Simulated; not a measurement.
# Al7C: a trial structure relaxed, part 4 of 4

The task: take a trial cell of Al7C to zero force and stress.

DFT PBE, scalar-relativistic, plane waves, PAW.

## 7. Changing settings: xc rpbe, scf.algorithm direct_min, ecutwfc left out

File input.yaml:

```yaml
crystal:
  lattice:
    - [5.610529447, 0.0, 0.0]
    - [0.0, 5.610529447, 0.0]
    - [0.0, 0.0, 5.610529447]
  atoms:
    - { symbol: Al, position: [0.1975391755, 0.1975391755, 0.1975391755] }
    - { symbol: Al, position: [0.0, 0.5, 0.5] }
    - { symbol: Al, position: [0.5, 0.5, 0.0] }
    - { symbol: Al, position: [0.5, 0.0, 0.5] }
    - { symbol: Al, position: [0.8024608245, 0.1975391755, 0.8024608245] }
    - { symbol: Al, position: [0.8024608245, 0.8024608245, 0.1975391755] }
    - { symbol: Al, position: [0.1975391755, 0.8024608245, 0.8024608245] }
    - { symbol: C, position: [0.0, 0.0, 0.0] }
kpoints:
  mp_grid: { grid: [8, 8, 8] }
hamiltonian:
  xc: rpbe
scf:
  occupations: { method: gaussian, width: 0.1 }
  algorithm: direct_min
output:
  forces: true
  eigenvalues: true
  stress: true
relax:
  adjacent_minimum: "off"
  f_tol: 0.01
  max_steps: 80
  cell: { stress_tol: 0.05 }
```

Run with:

```
$ dft run input.yaml --threads 1 --pin off --max-ram 2048MiB --backend cpu --events-out ev --progress --plain --runs-dir out
```

Log:

```text
Warning: RAYON_NUM_THREADS=1 ignored (pool sized by the plan → 1); use --threads N
Engine: dft, aarch64-unknown-linux-gnu
Pseudopotentials: kind: paw
Pseudopotential: Al, paw, valence charge 3, recommended cutoff 420 eV (normal), Al.paw
Pseudopotential: C, paw, valence charge 4, recommended cutoff 420 eV (normal), C.paw
Functional definition: RPBE
  parameter kappa = 0.804
  parameter beta = 0.06672455060314922
  exchange = rpbe_x(kappa = kappa, mu = beta*pi^2/3)
  correlation = pbe_c(beta = beta)
Crystal: 8 atoms, lattice volume = 176.608 Å³
Basis set: ecut = 420 eV, 3407 PW (Γ), exchange–correlation on 80×80×80 points (8 copies of the dense FFT grid, shifted against one another)
Bands: 21, of which v1, the nominal top of the filled ones, is band 13 counted from 1 (12 counted from 0)
Symmetry: 24 space group operations
Space group: P-43m (ITA 215), of the structure as read, at distance tolerance 5.6e-5 Å
k-points: 35 of 512 (time reversal used)
Non-local potential: Al, projectors of the file, l = 0: 2, l = 1: 2, l = 2: 1
Non-local potential: C, projectors of the file, l = 0: 2, l = 1: 2, l = 2: 1
PAW form: soft (Blöchl's): semilocal exchange-correlation on the pseudo side does not see the compensation charge
PAW frozen core: Al, regenerated for the run's functional, and the local potential with it (the file was generated under x = pbe(κ = 0.804, μ = 0.2195149727645171), c = pbe(β = 0.06672455060314922))
PAW frozen core: C, regenerated for the run's functional, and the local potential with it (the file was generated under x = pbe(κ = 0.804, μ = 0.2195149727645171), c = pbe(β = 0.06672455060314922))
PAW one-centre angular grid: Al, 110 points (default); XC on 64 Gauss nodes
PAW one-centre angular grid: C, 110 points (default); XC on 64 Gauss nodes
Initial density: superposition of atomic densities (neutral atoms: chi_scale 0, normalization atom), corrected by the library's trained network
Initial wavefunctions: pseudopotential atomic-orbital guess
Functional: x = rpbe, c = pbe(β = 0.06672455060314922)
SCF iter   1: F=—  HF=-4031.588407 eV  |F-HF|=—  |Δ(HF+E_count)|=         —  Δρ=3.12e-3  dr2=4.25e-2  ethr=1.77e-3  ⟨swp⟩=12.6  Hψ=4940  notcnv=1
preconditioner: auto → Kerker (q_TF=auto, 1.970 Å⁻¹)  [metal: Δε(μ)=0.072 eV  Ē_g=6.544 eV  σ=0.100 eV  W_gap=0.35  n_scr=26 (ndim 8)  ℏωp=14.0 eV  f_vac=0.000  D(μ)=4.43/eV (n_scr^D=26)]
iter 2 solved again at ethr=1.20e-5 eV; its pass at ethr=1.70e-4 eV (dr2=3.00e-3 eV) is discarded
SCF iter   2: F=—  HF=-4031.581336 eV  |F-HF|=—  |Δ(HF+E_count)|=   7.07e-3  Δρ=9.43e-4  dr2=3.47e-3  ethr=1.20e-5  ⟨swp⟩=3.7  Hψ=3315  notcnv=0  defer=4
eigensolver tolerance schedule calibrated: the retry pair's looser diagonalisation under-reported the residual by θ = 0.14 (0.12/decade); ethr = c·dr2/N_el runs at the constant in force after the calibration composes with the one it found (an armed cap, an earlier calibration), c = 7.2e-2
SCF iter   3: F=—  HF=-4031.580348 eV  |F-HF|=—  |Δ(HF+E_count)|=   9.88e-4  Δρ=1.13e-4  dr2=7.45e-5  ethr=9.95e-6  ⟨swp⟩=2.3  Hψ=1204  notcnv=0  defer=1
SCF iter   4: F=—  HF=-4031.580346 eV  |F-HF|=—  |Δ(HF+E_count)|=   2.94e-6  Δρ=2.24e-5  dr2=1.68e-6  ethr=2.13e-7  ⟨swp⟩=4.0  Hψ=1868  notcnv=0
SCF iter   5: F=-4031.580346 eV  HF=-4031.580346 eV  |F-HF|=1.36e-8  |Δ(HF+E_count)|=   4.28e-8  Δρ=2.86e-6  dr2=2.60e-8  ethr=4.80e-9  ⟨swp⟩=3.4  Hψ=1556  notcnv=0
the search or the solves at the SCF's close seem to have found levels that the self-consistency loop had missed (the run counts 1). By its estimate they hold under 1e-12 electrons; where the run keeps them, the occupations were computed again with them
SCF 1 converged in 5 iterations: F = -4031.580346 eV  dr2 = 2.60e-8
  Residual-converged pass: ⟨swp⟩=4.1  Hψ=1957  notcnv=0  max |occ|·‖R‖ = 6.0e-6 eV (tolerance 6.7e-6 eV)  dr2=3.73e-8  dr2_onsite=9.70e-10  max |Δocc| = 2.9e-8
relax step   1: F+E_penalty+E_count = -4031.58034556 eV  Δ(F+E_penalty+E_count) = +0.000e0 eV  max|allowed force component| = 3.384e-2 eV/Å  Δτ_max = 0.0000 Å  P = +1.600 GPa  Ω = 176.608 Å³  (5 SCF iters, dr2 threshold 1.00e-7 eV, accepted)
Crystal: 8 atoms, lattice volume = 181.669 Å³
Basis set: ecut = 420 eV, 3575 PW (Γ), exchange–correlation on 80×80×80 points (8 copies of the dense FFT grid, shifted against one another)
Initial density: handed on by an earlier stage of this run
Initial wavefunctions: those handed on with the density
iter 1 solved again at ethr=5.83e-5 eV; its pass at ethr=1.00e-1 eV (dr2=1.46e-2 eV) is discarded
SCF iter   1: F=—  HF=-4031.602472 eV  |F-HF|=—  |Δ(HF+E_count)|=         —  Δρ=1.75e-3  dr2=1.19e-2  ethr=5.83e-5  ⟨swp⟩=6.2  Hψ=4485  notcnv=0
preconditioner: auto → Kerker (q_TF=auto, 1.960 Å⁻¹)  [metal: Δε(μ)=0.057 eV  Ē_g=6.431 eV  σ=0.100 eV  W_gap=0.29  n_scr=26 (ndim 8)  ℏωp=13.8 eV  f_vac=0.000  D(μ)=4.69/eV (n_scr^D=26)]
SCF iter   2: F=—  HF=-4031.601343 eV  |F-HF|=—  |Δ(HF+E_count)|=   1.13e-3  Δρ=1.52e-3  dr2=6.24e-3  ethr=4.78e-5  ⟨swp⟩=4.0  Hψ=1578  notcnv=0
iter 3 solved again at ethr=2.67e-7 eV; its pass at ethr=2.50e-5 eV (dr2=6.68e-5 eV) is discarded
SCF iter   3: F=—  HF=-4031.599980 eV  |F-HF|=—  |Δ(HF+E_count)|=   1.36e-3  Δρ=1.21e-4  dr2=1.14e-4  ethr=2.67e-7  ⟨swp⟩=4.1  Hψ=3005  notcnv=0
eigensolver tolerance schedule calibrated: the retry pair's looser diagonalisation under-reported the residual by θ = 0.41 (0.21/decade); ethr = c·dr2/N_el runs at the constant in force after the calibration composes with the one it found (an armed cap, an earlier calibration), c = 2.3e-2
SCF iter   4: F=-4031.599944 eV  HF=-4031.599944 eV  |F-HF|=4.66e-10  |Δ(HF+E_count)|=   3.63e-5  Δρ=4.96e-6  dr2=7.13e-8  ethr=1.03e-7  ⟨swp⟩=3.1  Hψ=1312  notcnv=0
SCF 2 converged in 4 iterations: F = -4031.599944 eV  dr2 = 7.13e-8
  Residual-converged pass: ⟨swp⟩=4.3  Hψ=2026  notcnv=0  max |occ|·‖R‖ = 1.9e-5 eV (tolerance 1.9e-5 eV)  dr2=1.05e-7  dr2_onsite=7.85e-9  max |Δocc| = 4.5e-7
relax step   2: F+E_penalty+E_count = -4031.59994420 eV  Δ(F+E_penalty+E_count) = -1.960e-2 eV  max|allowed force component| = 9.571e-2 eV/Å  Δτ_max = 0.0111 Å  P = +0.128 GPa  Ω = 181.669 Å³  energy of the carried Pulay correction = -2.081e-3 eV  (4 SCF iters, dr2 threshold 8.00e-7 eV, accepted)
Crystal: 8 atoms, lattice volume = 181.714 Å³
iter 1 solved again at ethr=7.06e-6 eV; its pass at ethr=1.00e-1 eV (dr2=1.76e-3 eV) is discarded
SCF iter   1: F=—  HF=-4031.603425 eV  |F-HF|=—  |Δ(HF+E_count)|=         —  Δρ=1.18e-3  dr2=3.78e-3  ethr=7.06e-6  ⟨swp⟩=6.4  Hψ=4320  notcnv=0
eigensolver tolerance schedule calibrated: the retry pair's looser diagonalisation under-reported the residual by θ = 0.53 (0.13/decade); ethr = c·dr2/N_el runs at the constant in force after the calibration composes with the one it found (an armed cap, an earlier calibration), c = 6.1e-2
preconditioner: auto → Kerker (q_TF=auto, 1.960 Å⁻¹)  [metal: Δε(μ)=0.045 eV  Ē_g=6.426 eV  σ=0.100 eV  W_gap=0.24  n_scr=26 (ndim 8)  ℏωp=13.8 eV  f_vac=0.000  D(μ)=4.73/eV (n_scr^D=26)]
SCF iter   2: F=—  HF=-4031.603127 eV  |F-HF|=—  |Δ(HF+E_count)|=   2.98e-4  Δρ=8.91e-4  dr2=1.91e-3  ethr=7.06e-6  ⟨swp⟩=4.1  Hψ=1824  notcnv=0
iter 3 solved again at ethr=4.41e-8 eV; its pass at ethr=4.65e-6 eV (dr2=1.82e-5 eV) is discarded
SCF iter   3: F=—  HF=-4031.602694 eV  |F-HF|=—  |Δ(HF+E_count)|=   4.33e-4  Δρ=6.15e-5  dr2=3.25e-5  ethr=4.41e-8  ⟨swp⟩=4.1  Hψ=3131  notcnv=0
eigensolver tolerance schedule calibrated: the retry pair's looser diagonalisation under-reported the residual by θ = 0.44 (0.22/decade); ethr = c·dr2/N_el runs at the constant in force after the calibration composes with the one it found (an armed cap, an earlier calibration), c = 2.1e-2
SCF iter   4: F=-4031.602684 eV  HF=-4031.602684 eV  |F-HF|=8.17e-9  |Δ(HF+E_count)|=   1.03e-5  Δρ=1.99e-6  dr2=1.97e-8  ethr=2.73e-8  ⟨swp⟩=2.2  Hψ=1196  notcnv=0
SCF 3 converged in 4 iterations: F = -4031.602684 eV  dr2 = 1.97e-8
  Residual-converged pass: ⟨swp⟩=4.0  Hψ=1805  notcnv=0  max |occ|·‖R‖ = 1.6e-5 eV (tolerance 1.6e-5 eV)  dr2=2.98e-8  dr2_onsite=1.21e-10  max |Δocc| = 3.7e-8
relax step   3: F+E_penalty+E_count = -4031.60268351 eV  Δ(F+E_penalty+E_count) = -2.739e-3 eV  max|allowed force component| = 4.097e-3 eV/Å  Δτ_max = 0.0086 Å  P = -0.013 GPa  Ω = 181.714 Å³  energy of the carried Pulay correction = -2.099e-3 eV  (4 SCF iters, dr2 threshold 5.73e-7 eV, accepted)
Initial wavefunctions: pseudopotential atomic-orbital guess (no wavefunctions were taken with the density)
iter 1 solved again at ethr=2.52e-6 eV; its pass at ethr=1.00e-1 eV (dr2=6.30e-4 eV) is discarded
SCF iter   1: F=—  HF=-4031.605128 eV  |F-HF|=—  |Δ(HF+E_count)|=         —  Δρ=4.43e-5  dr2=6.39e-7  ethr=2.52e-6  ⟨swp⟩=16.9  Hψ=8574  notcnv=18
preconditioner: auto → Kerker (q_TF=auto, 1.960 Å⁻¹)  [metal: Δε(μ)=0.050 eV  Ē_g=6.434 eV  σ=0.100 eV  W_gap=0.26  n_scr=26 (ndim 8)  ℏωp=13.8 eV  f_vac=0.000  D(μ)=4.71/eV (n_scr^D=26)]
SCF iter   2: F=—  HF=-4031.605135 eV  |F-HF|=—  |Δ(HF+E_count)|=   6.96e-6  Δρ=8.10e-6  dr2=1.36e-7  ethr=2.56e-9  ⟨swp⟩=5.0  Hψ=2148  notcnv=0  defer=1
iter 3 solved again at ethr=5.30e-11 eV; its pass at ethr=5.45e-10 eV (dr2=1.33e-8 eV) is discarded
SCF iter   3: F=—  HF=-4031.605135 eV  |F-HF|=—  |Δ(HF+E_count)|=   1.46e-8  Δρ=2.62e-6  dr2=1.58e-8  ethr=5.30e-11  ⟨swp⟩=3.1  Hψ=2716  notcnv=0
eigensolver tolerance schedule calibrated: the retry pair's looser diagonalisation under-reported the residual by θ = 0.16 (0.16/decade); ethr = c·dr2/N_el runs at the constant in force after the calibration composes with the one it found (an armed cap, an earlier calibration), c = 3.9e-2
SCF iter   4: F=—  HF=-4031.605135 eV  |F-HF|=—  |Δ(HF+E_count)|=   4.37e-9  Δρ=3.71e-7  dr2=1.22e-9  ethr=2.44e-11  ⟨swp⟩=3.1  Hψ=1414  notcnv=0
SCF iter   5: F=—  HF=-4031.605135 eV  |F-HF|=—  |Δ(HF+E_count)|=  3.51e-10  Δρ=1.04e-7  dr2=3.41e-11  ethr=1.88e-12  ⟨swp⟩=3.3  Hψ=1473  notcnv=0
SCF iter   6: F=-4031.605135 eV  HF=-4031.605135 eV  |F-HF|=9.09e-13  |Δ(HF+E_count)|=  4.09e-12  Δρ=8.09e-9  dr2=1.50e-13  ethr=1.00e-12  ⟨swp⟩=2.0  Hψ=1188  notcnv=0
the search or the solves at the SCF's close seem to have found levels that the self-consistency loop had missed (the run counts 1). By its estimate they hold under 1e-12 electrons; where the run keeps them, the occupations were computed again with them
SCF 4 converged in 6 iterations: F = -4031.605135 eV  dr2 = 1.50e-13
  Residual-converged pass: ⟨swp⟩=4.0  Hψ=1724  notcnv=0  max |occ|·‖R‖ = 1.8e-7 eV (tolerance 1.9e-7 eV)  dr2=5.90e-13  dr2_onsite=1.27e-14  max |Δocc| = 1.2e-11
relax step   4: F+E_penalty+E_count = -4031.60513507 eV  Δ(F+E_penalty+E_count) = -2.452e-3 eV  max|allowed force component| = 4.142e-3 eV/Å  Δτ_max = 0.0000 Å  P = +0.008 GPa  Ω = 181.714 Å³  stress off target by 7.76e-3 GPa  SCF on the basis re-selected at this cell (its energy is not comparable with the rows above)  (6 SCF iters)
basis re-selected at this cell: Δ(F+E_penalty+E_count) = -2.452e-3 eV, ΔP = +0.020 GPa vs the last step (what re-selecting the basis moved, of the pressure what is left beyond the Pulay correction that the steps carried, after the strain that the cell walked since its last selection, with what the two solves' SCF thresholds leave and, on support functions, any second-order correction that the steps lacked; it is no measure of the basis error at this ecutwfc). This SCF's stress stands 7.76e-3 GPa from its target on what of the cell is left free (relax.cell.stress_tol is 5.00e-2 GPa) and its largest allowed force component is 4.14e-3 eV/Å (relax.f_tol is 1.00e-2 eV/Å): within both
SCF converged after 6 iterations
Stability not checked: this state was not tested for a lower state beside it, because a direct minimisation reached the state, and no test of it is asked (direct_minimisation; see scf.lower_state_search)
Free energy (F): -4031.605135 eV
Harris-Foulkes:  -4031.605135 eV  (|F-HF|=9.09e-13)
Internal energy: -4031.581572 eV  (E = F + TS)
E sigma→0 (E₀):  -4031.593353 eV
Entropy (-TS):   -0.023564 eV (-2.945 meV/atom)
Fermi energy:    3.997292 eV
--- Per-component energies (eV) ---
  E_band       = 0.636675
  E_kinetic    = 232.389938
  E_local      = -262.973293  (includes V_loc(G=0)·N_el)
  E_nonlocal   = 99.981372
  E_hartree    = 104.868770
  E_xc         = -317.375179
  E_vxc        = -248.167668  (∫ρ·V_xc dr)
  E_paw        = -3391.179465  (= ΣΔE_a)
  E_vpaw       = -30.331217  (= ΣTr[D̂ρ^β])
  E_aug_tail   = -0.000003  (compensation charges beyond the density's cutoff)
  E_ewald      = -497.158067
  E_core_change = -0.135644  (= ΣΔE_core)
  E_smearing   = -0.023564  (= −TS)
  E_closure    = 0.000000  (closes the sum)
  Σ components = -4031.605135   (vs F -4031.605135, Δ=0.00e0)
--- Forces (eV/Å), atoms counted from 1 ---
  atom   1  Al    -0.00414239    -0.00414239    -0.00414239
  atom   2  Al     0.00000000     0.00000000    -0.00000000
  atom   3  Al     0.00000000     0.00000000    -0.00000000
  atom   4  Al     0.00000000    -0.00000000    -0.00000000
  atom   5  Al     0.00414239    -0.00414239     0.00414239
  atom   6  Al     0.00414239     0.00414239    -0.00414239
  atom   7  Al    -0.00414239     0.00414239     0.00414239
  atom   8  C      0.00000000     0.00000000     0.00000000
  max |Σ_I F_I| component: 3.30e-17 eV/Å
--- Stress (GPa, compression-positive) ---
        0.007759       0.000000       0.000000
        0.000000       0.007759       0.000000
        0.000000       0.000000       0.007759
  P = ⅓ Tr σ = 0.0078 GPa (0.078 kbar)
--- Band table (eV; the first three rows and the last of 35) ---
  k-point 0: bands = ["-7.3764", "-3.1319", "-0.9411", "-0.9411", "-0.9411", "-0.2261", "-0.2261", "2.0914", "2.0914", "2.0914", "3.8173", "3.8173", "3.8173", "5.3332", "5.6751", "5.6751", "6.1641", "6.1641", "6.1641", "6.5732", "6.5732"]
  k-point 1: bands = ["-7.3643", "-3.1433", "-1.2777", "-0.9100", "-0.9100", "-0.1795", "0.1974", "2.0225", "2.0225", "2.0307", "3.4317", "3.7281", "3.7281", "5.4346", "5.6997", "6.1289", "6.1289", "6.2012", "6.2299", "6.5058", "6.7374"]
  k-point 2: bands = ["-7.3343", "-3.1818", "-1.6681", "-0.8286", "-0.8286", "-0.0521", "0.7267", "1.8337", "1.8337", "2.0641", "2.7985", "3.6151", "3.6151", "5.2045", "5.8003", "5.8175", "5.8175", "6.3297", "6.9711", "7.2610", "7.3985"]
  k-point 34: bands = ["-7.1806", "-1.9367", "-1.9367", "-1.9367", "-0.8986", "-0.8986", "-0.8986", "0.4395", "2.8801", "2.8801", "2.8801", "4.6473", "5.6702", "5.6702", "5.6702", "6.3345", "6.3345", "8.2836", "8.2836", "8.3669", "8.3669"]
--- Relaxed structure (3 steps of the walk, 3 accepted, 1 SCFs on fresh bases) ---
  F+E_penalty+E_count = -4031.60513507 eV   max|allowed force component| = 4.142e-3 eV/Å   (the final SCF, on the basis selected at the relaxed cell)
  cell:  # Å, volume = 181.7143 Å³
    - [5.664084188980105, -1.5407439555097885e-33, 3.723464559148656e-33]
    - [-1.0271626370065257e-33, 5.664084188980105, -5.1358131850326285e-33]
    - [3.723464559148656e-33, -5.1358131850326285e-33, 5.664084188980105]
  atoms:
    - { symbol: Al, position: [0.1972825834771648, 0.1972825834771648, 0.1972825834771648] }
    - { symbol: Al, position: [7.729767272250785e-20, 0.49999999999999994, 0.49999999999999994] }
    - { symbol: Al, position: [0.49999999999999994, 0.49999999999999994, 3.864883636125417e-20] }
    - { symbol: Al, position: [0.49999999999999994, 3.864883636125414e-20, 0.49999999999999994] }
    - { symbol: Al, position: [0.802717416522835, 0.1972825834771648, 0.802717416522835] }
    - { symbol: Al, position: [0.802717416522835, 0.802717416522835, 0.1972825834771648] }
    - { symbol: Al, position: [0.1972825834771648, 0.802717416522835, 0.802717416522835] }
    - { symbol: C, position: [7.729767272250837e-20, 3.8648836361254064e-20, 3.8648836361254184e-20] }
```

It took 1.8 min on 1 thread of Arm Neoverse V1, shared host; peak memory 0.48 GiB.

| run | ending | energy change | pressure (GPa) | gap (eV) | force (eV/Å) | cycles | time |
| --- | --- | --- | --- | --- | --- | --- | --- |
| step 6 | converged | - | 0.0 | 0.00 | 0.00 | - | 51 s |
| variant | converged | not comparable | 0.0 | 0.00 | 0.01 | - | 1.8 min |

After a change of functional the difference of the totals has no physical meaning; the final volume goes from 177.90 to 181.71 Å³. Cost: 1.8 min against 51 s.

## 8. What came out

The summary covers parts 1 to 4. Changes of volume or cell count from the first structure of part 1.

```
                              quantity                                                                      value
symmetry at the end (tolerance 0.05 Å)                                                space group P-43m (No. 215)
                     conventional cell  a = 5.624 Å, b = 5.624 Å, c = 5.624 Å, α = 90.00°, β = 90.00°, γ = 90.00°
                                volume                                                              22.24 Å³/atom
              energy over the elements                                                              +0.48 eV/atom
                       gap on the mesh                                                               none (metal)
```

**Reading.** The space group P-43m (No. 215) is kept, and the volume per atom grows by 12.1 % from the first guess. With a positive formation energy it can't be a ground state. No finished test with a distortion of lower symmetry is shown, so the end may be a saddle point. Other magnetic orders were not searched.
